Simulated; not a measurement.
# Lu2Se3: one candidate of a structure search, part 2 of 2

The task: take a trial cell of Lu2Se3 to zero force and stress.

DFT PBE, scalar-relativistic, plane waves, PAW.

## Step 4: Final relaxation

The end of the coarse run is made exact in the group found at a tolerance of 0.06 Å and reduced to its primitive cell.

Contents of input.yaml:

```yaml
crystal:
  lattice:
    - [5.2538724702, 0.0, 0.0]
    - [0.0, 5.2538724702, 0.0]
    - [0.0, 0.0, 5.2538724702]
  atoms:
    - { symbol: Lu, position: [0.5, 0.5, 0.5] }
    - { symbol: Lu, position: [0.0, 0.0, 0.0] }
    - { symbol: Se, position: [0.5, 0.0, 0.0] }
    - { symbol: Se, position: [0.0, 0.5, 0.0] }
    - { symbol: Se, position: [0.0, 0.0, 0.5] }
basis:
  ecutwfc: 420
kpoints:
  mp_grid: { grid: [8, 8, 8] }
hamiltonian:
  xc: pbe
scf:
  occupations: { method: gaussian, width: 0.1 }
output:
  forces: true
  stress: true
  eigenvalues: true
relax:
  adjacent_minimum: "off"
  f_tol: 0.01
  max_steps: 80
  cell: { stress_tol: 0.05 }
```

Command:

```console
dft run input.yaml --threads 1 --pin off --max-ram 2560MiB --backend cpu --events-out ev --progress --plain --runs-dir out
```

The log of the run, cut to the lines that bear on the results:

```text
Warning: RAYON_NUM_THREADS=1 ignored (pool sized by the plan → 1); use --threads N
[...]
Pseudopotentials: kind: paw
Pseudopotential: Lu, paw, valence charge 25, recommended cutoff 420 eV (normal), Lu.paw
Pseudopotential: Se, paw, valence charge 16, recommended cutoff 420 eV (normal), Se.paw
Functional definition: PBE
[...]
Crystal: 5 atoms, lattice volume = 145.024 Å³
Basis set: ecut = 420 eV, 2897 PW (Γ), exchange–correlation on 72×72×72 points (8 copies of the dense FFT grid, shifted against one another)
Bands: 59, of which v1, the nominal top of the filled ones, is band 49 counted from 1 (48 counted from 0)
Symmetry: 48 space group operations
Space group: Pm-3m (ITA 221), of the structure as read, at distance tolerance 5.3e-5 Å
k-points: 35 of 512
[...]
SCF iter   1: F=—  HF=-45876.520534 eV  |F-HF|=—  |Δ(HF+E_count)|=         —  Δρ=2.67e-3  dr2=3.25e-2  ethr=1.77e-3  ⟨swp⟩=6.4  Hψ=8064  notcnv=0
[...]
  P = ⅓ Tr σ = -0.0012 GPa (-0.012 kbar)
--- Band table (eV; the first three rows and the last of 35) ---
[...]
--- Relaxed structure (3 steps of the walk, 3 accepted, 1 SCFs on fresh bases) ---
  F+E_penalty+E_count = -45876.51210835 eV   max|allowed force component| = 1.338e-28 eV/Å   (the final SCF, on the basis selected at the relaxed cell)
  cell:  # Å, volume = 144.3347 Å³
    - [5.245540228405386, 1.925929944387236e-34, -6.419766481290786e-35]
    - [0.0, 5.245540228405386, -8.024708101613482e-36]
    - [-6.419766481290786e-35, -8.024708101613482e-36, 5.245540228405386]
  atoms:
    - { symbol: Lu, position: [0.49999999999999994, 0.49999999999999994, 0.49999999999999994] }
    - { symbol: Lu, position: [1.389924177619918e-34, -5.8040789832655385e-36, 8.890575299603554e-47] }
    - { symbol: Se, position: [0.49999999999999994, 2.016153752178632e-35, 1.527389206221359e-36] }
    - { symbol: Se, position: [-2.4438227298403757e-35, 0.49999999999999994, -1.527389206043548e-36] }
    - { symbol: Se, position: [-4.7349065390879546e-35, -5.804078984121257e-36, 0.49999999999999994] }
```

Run time: 70 s. Hardware: 1 thread of Intel Xeon Platinum 8375C at 2.90GHz (Ice Lake), shared host; peak memory 0.61 GiB.

Relaxation path:

```
step  energy from step 1 (eV/cell)  largest force component (eV/Å)  pressure (GPa)  volume (Å³)
   1                        0.0000                          0.0000           -0.26       145.02
   2                       -0.0007                          0.0000            0.09       144.11
   3                       -0.0007                          0.0000            0.00       144.33
   4                       -0.0006                          0.0000            0.00       144.33
```

Step 1 is the start. Step 4 repeats the geometry before it on a plane-wave basis chosen anew for that cell, so its energy need not be comparable with the rows above.

|  | before | after | change |
| --- | --- | --- | --- |
| a (Å) | 5.254 | 5.246 | -0.2 % |
| b (Å) | 5.254 | 5.246 | -0.2 % |
| c (Å) | 5.254 | 5.246 | -0.2 % |
| volume (Å³/atom) | 29.00 | 28.87 | -0.5 % |
| shortest distance (Å) | 2.627 | 2.623 | -0.2 % |
| space group (0.01 Å) | Pm-3m | Pm-3m | same |

The run keeps the 48 symmetry operations of the start, so it could not have lowered the symmetry.

## Step 5: Outcome

The summary covers parts 1 to 2. Changes of volume or cell count from the first structure of part 1.

```
                              quantity                                                                      value
symmetry at the end (tolerance 0.05 Å)                                                space group Pm-3m (No. 221)
                     conventional cell  a = 5.246 Å, b = 5.246 Å, c = 5.246 Å, α = 90.00°, β = 90.00°, γ = 90.00°
                                volume                                                              28.87 Å³/atom
              energy over the elements                                                              -0.88 eV/atom
                       gap on the mesh                                                               none (metal)
```

In words: The space group Pm-3m (No. 221) is kept, and the volume per atom grows by 9.1 % from the first guess. A negative formation energy is needed for stability but isn't enough; other structures and compounds were not set against it here. No finished test with a distortion of lower symmetry is shown, so the end may be a saddle point. The runs treat Lu without spin-orbit coupling.
